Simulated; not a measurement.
# MoN+ (triplet): from Hartree-Fock to the top rungs, def2-TZVPP

Aim: climb from Hartree-Fock through coupled cluster for MoN+ (triplet) at one geometry and basis, and see what each rung misses.

The runs use an electronic-structure code, Gaussian basis; def2-TZVPP, core rule «outside noble gas», up to 5 orbitals frozen.

The runs, in order: UHF; CCSD(T) on ROHF; CCSD(T) on UHF; CCSDT(Q) on ROHF; CCSDT(Q) on UHF.

8 further runs of the same task are left out: 4 for a known fault of the program, 4 set aside as unsound or not needed.

## (1) The geometry

The geometry is a PBE0/def2-TZVP stationary point (not a proven minimum). No spin-orbit coupling is included. Elements past krypton take def2 core potentials.

2 atoms, charge 1, spin multiplicity 3.

Atoms are counted from 1 here; the program's logs count them from 0.

Bond lengths: Mo1–N2 1.583 Å.

In the tables R marks a restricted open-shell determinant and U an unrestricted one; energies count from the table's Hartree-Fock row.

## (2) UHF

Contents of in.yaml:

```yaml
crystal:
  periodic: [false, false, false]
  atoms:
    - {symbol: Mo, position_ang: [0.000000, 0.000000, 0.000000]}
    - {symbol: N, position_ang: [0.000000, 0.000000, 1.583400]}
basis:
  gaussian: {orbitals: def2-TZVPP}
total_charge: 1
magnetization: {spin_polarized: true, initial_magnetization: 2}
hamiltonian: {xc: hf}
output: {orbitals: {seedname: orbitals}}
```

Launch:

```sh
$ dft run in.yaml --threads 1 --pin off --events-out ev --progress --plain --max-ram 4096MiB --backend cpu
```

Output:

```text
Functional definition: HF
  name "HF"
  cite "Fock, Z. Phys. 61, 126 (1930) doi:10.1007/BF01340294"
  parent pbe
  exchange = exact_x
  correlation = 0
631 factors; their error is unknown
mean field evaluation 1: about -3291.9285 eV, gradient 6.6e1 eV
mean field evaluation 2: about -3256.5527 eV, gradient 1.1e2 eV
mean field evaluation 4: about -3309.2269 eV, gradient 1.9e0 eV
mean field evaluation 8: about -3309.2552 eV, gradient 8.8e-1 eV
mean field evaluation 16: about -3310.2266 eV, gradient 1.8e-3 eV
mean field evaluation 32: about -3259.7457 eV, gradient 1.2e2 eV
mean field evaluation 64: about -3312.2322 eV, gradient 2.2e-2 eV
mean field evaluation 96: about -3300.3390 eV, gradient 2.3e0 eV
mean field evaluation 128: about -3308.2990 eV, gradient 1.2e0 eV
mean field evaluation 160: about -3311.8954 eV, gradient 1.5e-1 eV
mean field evaluation 192: about -3307.7650 eV, gradient 1.5e0 eV
mean field evaluation 224: about -3303.4093 eV, gradient 2.7e0 eV
mean field evaluation 256: about -3300.8898 eV, gradient 1.2e1 eV
mean field -3312.23218118 eV, -121.7222875469 hartree, gradient 2.3e-5 eV, S^2 2.873941; 9 other end points of the search recorded, 0 dependent functions left out
reference -3312.23218118 eV, -121.7222875469 hartree; 11, 9 occupied and 76, 78 virtual orbitals, 631 factors
Total energy: -3312.23218118 eV, -121.7222875469 hartree
```

Run time: 3.6 s. Hardware: 1 thread of AMD EPYC 7R13, shared host.

From the report: ⟨S²⟩ of the determinant 2.874 (pure triplet: 2.00). The determinant is far from a pure spin state, so its energy mixes those of several spin states (harmless only where they are near-degenerate, as at dissociation).

## (3) CCSD(T) on ROHF

Changes to in.yaml since step 2:

```diff
@@ -8,4 +8,3 @@
 total_charge: 1
-magnetization: {spin_polarized: true, initial_magnetization: 2}
-hamiltonian: {xc: hf}
-output: {orbitals: {seedname: orbitals}}
+magnetization: {spin_polarized: false, initial_magnetization: 2}
+correlation: {method: ccsd_t, electrons: outside_noble_gas}
```

The command is unchanged.

Output:

```text
Functional definition: HF
  name "HF"
  cite "Fock, Z. Phys. 61, 126 (1930) doi:10.1007/BF01340294"
  parent pbe
  exchange = exact_x
  correlation = 0
582 factors; integrals over basis functions are off by at most 1.0e-3 eV
mean field evaluation 1: about -3291.8002 eV, gradient 9.2e1 eV
mean field evaluation 2: about -3291.8106 eV, gradient 9.2e1 eV
mean field evaluation 4: about -3308.2790 eV, gradient 2.3e1 eV
mean field evaluation 8: about -3309.4929 eV, gradient 4.1e-1 eV
mean field evaluation 16: about -3309.4953 eV, gradient 2.6e-6 eV
mean field evaluation 32: about -3311.3062 eV, gradient 1.1e-6 eV
mean field evaluation 64: about -3307.9616 eV, gradient 2.8e0 eV
mean field evaluation 96: about -3309.4953 eV, gradient 8.6e-4 eV
mean field evaluation 128: about -3311.2939 eV, gradient 7.1e-1 eV
mean field evaluation 160: about -3307.9544 eV, gradient 3.2e0 eV
mean field evaluation 192: about -3308.0104 eV, gradient 1.8e-2 eV
mean field evaluation 224: about -3305.5686 eV, gradient 7.5e-1 eV
mean field evaluation 256: about -3309.4953 eV, gradient 7.5e-4 eV
mean field evaluation 288: about -3308.3967 eV, gradient 9.3e-3 eV
mean field evaluation 320: about -3307.1033 eV, gradient 3.9e-4 eV
mean field evaluation 352: about -3301.3332 eV, gradient 2.3e0 eV
mean field evaluation 384: about -3300.4071 eV, gradient 1.6e-1 eV
mean field evaluation 416: about -3301.5678 eV, gradient 3.0e-2 eV
mean field evaluation 448: about -3306.6564 eV, gradient 1.3e-2 eV
mean field evaluation 480: about -3307.7013 eV, gradient 1.1e1 eV
mean field evaluation 512: about -3308.0104 eV, gradient 1.9e-1 eV
mean field evaluation 544: about -3307.9560 eV, gradient 6.3e-2 eV
mean field evaluation 576: about -3307.9399 eV, gradient 7.6e-1 eV
mean field evaluation 608: about -3307.1055 eV, gradient 2.4e-1 eV
mean field evaluation 640: about -3293.3932 eV, gradient 7.5e1 eV
mean field evaluation 672: about -3303.2470 eV, gradient 4.5e0 eV
mean field evaluation 704: about -3303.2413 eV, gradient 2.4e-3 eV
mean field evaluation 736: about -3301.6231 eV, gradient 1.3e1 eV
mean field evaluation 768: about -3302.0371 eV, gradient 6.9e-1 eV
mean field evaluation 800: about -3301.2260 eV, gradient 1.2e0 eV
mean field evaluation 832: about -3301.6251 eV, gradient 4.1e0 eV
mean field evaluation 864: about -3307.9318 eV, gradient 1.6e0 eV
mean field evaluation 896: about -3307.9663 eV, gradient 1.2e-1 eV
mean field evaluation 928: about -3307.9615 eV, gradient 2.7e-2 eV
mean field evaluation 960: about -3311.3062 eV, gradient 2.8e-3 eV
mean field evaluation 992: about -3306.8757 eV, gradient 7.7e-1 eV
mean field evaluation 1024: about -3303.8204 eV, gradient 2.2e-1 eV
mean field evaluation 1056: about -3308.3968 eV, gradient 9.6e-3 eV
mean field evaluation 1088: about -3306.6526 eV, gradient 2.5e-2 eV
mean field evaluation 1120: about -3306.6578 eV, gradient 5.2e-2 eV
mean field evaluation 1152: about -3308.4009 eV, gradient 8.3e-3 eV
mean field -3311.30618851 eV, -121.6882579436 hartree, gradient 1.1e-6 eV, S^2 2.000000; 15 other end points of the search recorded, 0 dependent functions left out
mean field evaluation 1184: about -3292.3273 eV, gradient 6.6e1 eV
mean field evaluation 1216: about -3257.0544 eV, gradient 1.1e2 eV
mean field evaluation 1248: about -3271.1096 eV, gradient 1.3e2 eV
mean field evaluation 1280: about -3312.2324 eV, gradient 2.7e-2 eV
mean field evaluation 1312: about -3311.0043 eV, gradient 6.4e0 eV
mean field evaluation 1344: about -3308.7545 eV, gradient 3.3e-5 eV
mean field evaluation 1376: about -3309.5713 eV, gradient 1.9e0 eV
mean field evaluation 1408: about -3309.5063 eV, gradient 4.9e-1 eV
mean field evaluation 1440: about -3309.4430 eV, gradient 1.1e0 eV
mean field evaluation 1472: about -3303.7395 eV, gradient 7.7e0 eV
mean field evaluation 1504: about -3308.2448 eV, gradient 2.6e0 eV
determinant -3311.30618851 eV, -121.6882579436 hartree, with singles and doubles -3321.52769898 eV, -122.0638915252 hartree
determinant -3309.49525510 eV, -121.6217073686 hartree, with singles and doubles -3319.58170115 eV, -121.9923774240 hartree
determinant -3308.40126891 eV, -121.5815041177 hartree, with singles and doubles -3318.12921427 eV, -121.9389995157 hartree
determinant -3308.39629912 eV, -121.5813214813 hartree, with singles and doubles -3318.12946069 eV, -121.9390085714 hartree
determinant -3308.01039765 eV, -121.5671398635 hartree, with singles and doubles -3317.22949050 eV, -121.9059352770 hartree
determinant -3307.96632204 eV, -121.5655201150 hartree, with singles and doubles -3316.89258167 eV, -121.8935541058 hartree
determinant -3307.95610604 eV, -121.5651446837 hartree, with singles and doubles -3316.89545864 eV, -121.8936598324 hartree
unrestricted determinant -3312.23242650 eV, -121.7222965621 hartree, S^2 2.8739
5 core orbitals not correlated: weight in the atoms' cores, before any rotation towards them, 0.979 or more for the frozen orbitals, at most 0.015 for the correlated occupied ones
reference -3311.30618851 eV, -121.6882579436 hartree; 6, 4 occupied and 76, 78 virtual orbitals, 582 factors
second order -11.24047943 eV of doubles, -0.04324299 eV of singles
cycle   1  -10.04593984 eV  change   -6.3e-1 eV  update   2.6e-2
cycle   2  -10.11372996 eV  change   -6.8e-2 eV  update   7.6e-3
cycle   3  -10.09719619 eV  change    1.7e-2 eV  update   4.4e-3
cycle   4  -10.09555859 eV  change    1.6e-3 eV  update   1.5e-3
cycle   5  -10.09508649 eV  change    4.7e-4 eV  update   6.6e-4
cycle   6  -10.09396520 eV  change    1.1e-3 eV  update   3.2e-4
cycle   7  -10.09374436 eV  change    2.2e-4 eV  update   1.5e-4
cycle   8  -10.09368028 eV  change    6.4e-5 eV  update   4.7e-5
cycle   9  -10.09365670 eV  change    2.4e-5 eV  update   1.8e-5
cycle  10  -10.09367026 eV  change   -1.4e-5 eV  update   6.9e-6
cycle  11  -10.09366605 eV  change    4.2e-6 eV  update   3.4e-6
perturbative correction -0.69537039 eV, -0.0255543903 hartree
Total energy: -3322.09522494 eV, -122.0847477195 hartree
```

It took 32 s on 1 thread of AMD EPYC 7R13, shared host; peak memory 0.38 GiB.

From the report: correlation -10.7890 eV; T1 0.044; largest double amplitude 0.06.

## (4) CCSD(T) on UHF

Changes to in.yaml since step 3:

```diff
@@ -8,3 +8,3 @@
 total_charge: 1
-magnetization: {spin_polarized: false, initial_magnetization: 2}
+magnetization: {spin_polarized: true, initial_magnetization: 2}
 correlation: {method: ccsd_t, electrons: outside_noble_gas}
```

The command is unchanged.

Output:

```text
Functional definition: HF
  name "HF"
  cite "Fock, Z. Phys. 61, 126 (1930) doi:10.1007/BF01340294"
  parent pbe
  exchange = exact_x
  correlation = 0
582 factors; integrals over basis functions are off by at most 1.0e-3 eV
mean field evaluation 1: about -3292.3273 eV, gradient 6.6e1 eV
mean field evaluation 2: about -3292.3380 eV, gradient 6.6e1 eV
mean field evaluation 4: about -3309.3199 eV, gradient 7.1e0 eV
mean field evaluation 8: about -3309.6630 eV, gradient 1.0e0 eV
mean field evaluation 16: about -3310.5554 eV, gradient 3.0e0 eV
mean field evaluation 32: about -3015.6553 eV, gradient 1.6e2 eV
mean field evaluation 64: about -3312.2209 eV, gradient 2.4e-1 eV
mean field evaluation 96: about -3308.2388 eV, gradient 4.4e0 eV
mean field evaluation 128: about -3308.7545 eV, gradient 8.0e-5 eV
mean field evaluation 160: about -3304.1155 eV, gradient 2.9e1 eV
mean field evaluation 192: about -3309.3587 eV, gradient 9.1e-1 eV
mean field evaluation 224: about -3309.5189 eV, gradient 6.0e-1 eV
mean field evaluation 256: about -3309.7296 eV, gradient 2.0e0 eV
mean field evaluation 288: about -3307.7583 eV, gradient 1.5e-6 eV
mean field evaluation 320: about -3311.9504 eV, gradient 1.8e0 eV
mean field evaluation 352: about -3304.1234 eV, gradient 1.2e0 eV
mean field evaluation 384: about -3303.9417 eV, gradient 2.7e-2 eV
mean field evaluation 416: about -3310.2268 eV, gradient 6.3e-3 eV
mean field evaluation 448: about -3307.8885 eV, gradient 6.7e-1 eV
mean field evaluation 480: about -3304.9122 eV, gradient 4.1e0 eV
mean field evaluation 512: about -3306.8964 eV, gradient 1.0e0 eV
mean field evaluation 544: about -3308.8483 eV, gradient 3.6e-2 eV
mean field evaluation 576: about -3306.8813 eV, gradient 3.5e-1 eV
mean field evaluation 608: about -3303.9359 eV, gradient 2.3e1 eV
mean field evaluation 640: about -3308.2836 eV, gradient 3.3e-3 eV
mean field evaluation 672: about -3308.0840 eV, gradient 1.5e0 eV
mean field evaluation 704: about -3308.0802 eV, gradient 1.5e0 eV
mean field evaluation 736: about -3308.1283 eV, gradient 3.2e-4 eV
mean field evaluation 768: about -3308.7545 eV, gradient 1.6e-2 eV
mean field evaluation 800: about -3304.1835 eV, gradient 2.6e-2 eV
mean field evaluation 832: about -3304.1334 eV, gradient 5.0e-4 eV
mean field evaluation 864: about -3304.1726 eV, gradient 3.0e-1 eV
mean field evaluation 896: about -3308.3275 eV, gradient 2.0e-3 eV
mean field evaluation 928: about -3304.0463 eV, gradient 2.9e0 eV
mean field evaluation 960: about -3304.1289 eV, gradient 1.2e-3 eV
mean field evaluation 992: about -3304.1306 eV, gradient 8.3e-2 eV
mean field evaluation 1024: about -3303.9329 eV, gradient 6.3e-2 eV
mean field evaluation 1056: about -3303.7416 eV, gradient 2.7e0 eV
mean field evaluation 1088: about -3303.8347 eV, gradient 1.1e-3 eV
mean field evaluation 1120: about -3310.0233 eV, gradient 1.3e0 eV
mean field evaluation 1152: about -3312.2324 eV, gradient 4.9e-3 eV
mean field evaluation 1184: about -3307.7467 eV, gradient 2.8e-1 eV
mean field evaluation 1216: about -3307.7637 eV, gradient 5.2e-2 eV
mean field evaluation 1248: about -3308.9224 eV, gradient 1.8e1 eV
mean field evaluation 1280: about -3308.7545 eV, gradient 2.6e-2 eV
mean field evaluation 1312: about -3308.2836 eV, gradient 3.5e-4 eV
mean field evaluation 1344: about -3308.7545 eV, gradient 1.8e-2 eV
mean field evaluation 1376: about -3308.8483 eV, gradient 1.5e-3 eV
mean field evaluation 1408: about -3307.7083 eV, gradient 1.1e0 eV
mean field evaluation 1440: about -3307.8115 eV, gradient 8.3e-1 eV
mean field evaluation 1472: about -3308.1282 eV, gradient 4.1e-3 eV
mean field evaluation 1504: about -3307.5778 eV, gradient 2.3e-3 eV
mean field evaluation 1536: about -3308.8483 eV, gradient 2.2e-3 eV
mean field evaluation 1568: about -3307.5829 eV, gradient 1.3e-1 eV
mean field evaluation 1600: about -3306.9636 eV, gradient 3.0e-1 eV
mean field evaluation 1632: about -3308.1395 eV, gradient 2.9e-1 eV
mean field evaluation 1664: about -3308.8484 eV, gradient 1.8e-2 eV
mean field evaluation 1696: about -3310.2268 eV, gradient 1.4e-6 eV
mean field evaluation 1728: about -3308.8456 eV, gradient 1.3e-1 eV
mean field evaluation 1760: about -3307.8904 eV, gradient 1.2e0 eV
mean field evaluation 1792: about -3308.6859 eV, gradient 5.6e-4 eV
mean field evaluation 1824: about -3307.9816 eV, gradient 8.3e-1 eV
mean field evaluation 1856: about -3308.7529 eV, gradient 2.6e-1 eV
mean field evaluation 1888: about -3308.8483 eV, gradient 1.7e-3 eV
mean field evaluation 1920: about -3308.8483 eV, gradient 3.4e-4 eV
mean field -3312.23242650 eV, -121.7222965621 hartree, gradient 9.2e-7 eV, S^2 2.873934; 18 other end points of the search recorded, 0 dependent functions left out
determinant -3312.23242650 eV, -121.7222965621 hartree, with singles and doubles -3321.44764864 eV, -122.0609497294 hartree
determinant -3310.22682763 eV, -121.6485921629 hartree, with singles and doubles -3319.55958179 eV, -121.9915645526 hartree
determinant -3308.84844950 eV, -121.5979377013 hartree, with singles and doubles -3318.13938085 eV, -121.9393731306 hartree
determinant -3308.84833202 eV, -121.5979333838 hartree, with singles and doubles -3318.13964047 eV, -121.9393826715 hartree
determinant -3308.84832914 eV, -121.5979332778 hartree, with singles and doubles -3318.14079537 eV, -121.9394251133 hartree
determinant -3308.75454360 eV, -121.5944867229 hartree, with singles and doubles -3316.82962849 eV, -121.8912406190 hartree
determinant -3307.75825869 eV, -121.5578739278 hartree, with singles and doubles -3316.04723385 eV, -121.8624881465 hartree
5 core orbitals not correlated: weight in the atoms' cores, before any rotation towards them, 0.965 or more for the frozen orbitals, at most 0.027 for the correlated occupied ones
reference -3312.23242650 eV, -121.7222965621 hartree; 6, 4 occupied and 76, 78 virtual orbitals, 582 factors
second order -8.55373220 eV of doubles, -0.00000000 eV of singles
cycle   1  -9.15762411 eV  change   -7.8e-1 eV  update   3.3e-2
cycle   2  -9.21079387 eV  change   -5.3e-2 eV  update   1.2e-2
cycle   3  -9.22161106 eV  change   -1.1e-2 eV  update   7.4e-3
cycle   4  -9.24725603 eV  change   -2.6e-2 eV  update   3.8e-3
cycle   5  -9.25854390 eV  change   -1.1e-2 eV  update   1.9e-3
cycle   6  -9.26440059 eV  change   -5.9e-3 eV  update   8.0e-4
cycle   7  -9.26623916 eV  change   -1.8e-3 eV  update   3.5e-4
cycle   8  -9.26687160 eV  change   -6.3e-4 eV  update   1.7e-4
cycle   9  -9.26695718 eV  change   -8.6e-5 eV  update   8.0e-5
cycle  10  -9.26689238 eV  change    6.5e-5 eV  update   4.0e-5
cycle  11  -9.26691470 eV  change   -2.2e-5 eV  update   1.7e-5
cycle  12  -9.26689885 eV  change    1.6e-5 eV  update   5.7e-6
cycle  13  -9.26690022 eV  change   -1.4e-6 eV  update   2.3e-6
perturbative correction -0.57966788 eV, -0.0213024018 hartree
WARN: the results are in doubt because among natural orbitals full CI differs from the method by -0.085 eV
Total energy: -3322.07899460 eV, -122.0841512657 hartree
In doubt: among natural orbitals full CI differs from the method by -0.085 eV
```

Wall time 30 s (1 thread of AMD EPYC 7R13, shared host); peak memory 0.38 GiB.

From the report: ⟨S²⟩ of the determinant 2.874 (pure triplet: 2.00); correlation -9.8466 eV; T1 0.094; largest double amplitude 0.06. The determinant is far from a pure spin state, so its energy mixes those of several spin states (harmless only where they are near-degenerate, as at dissociation). The program marks this result as in doubt; its last lines say why.

(Part 1 of 2 ends here.)
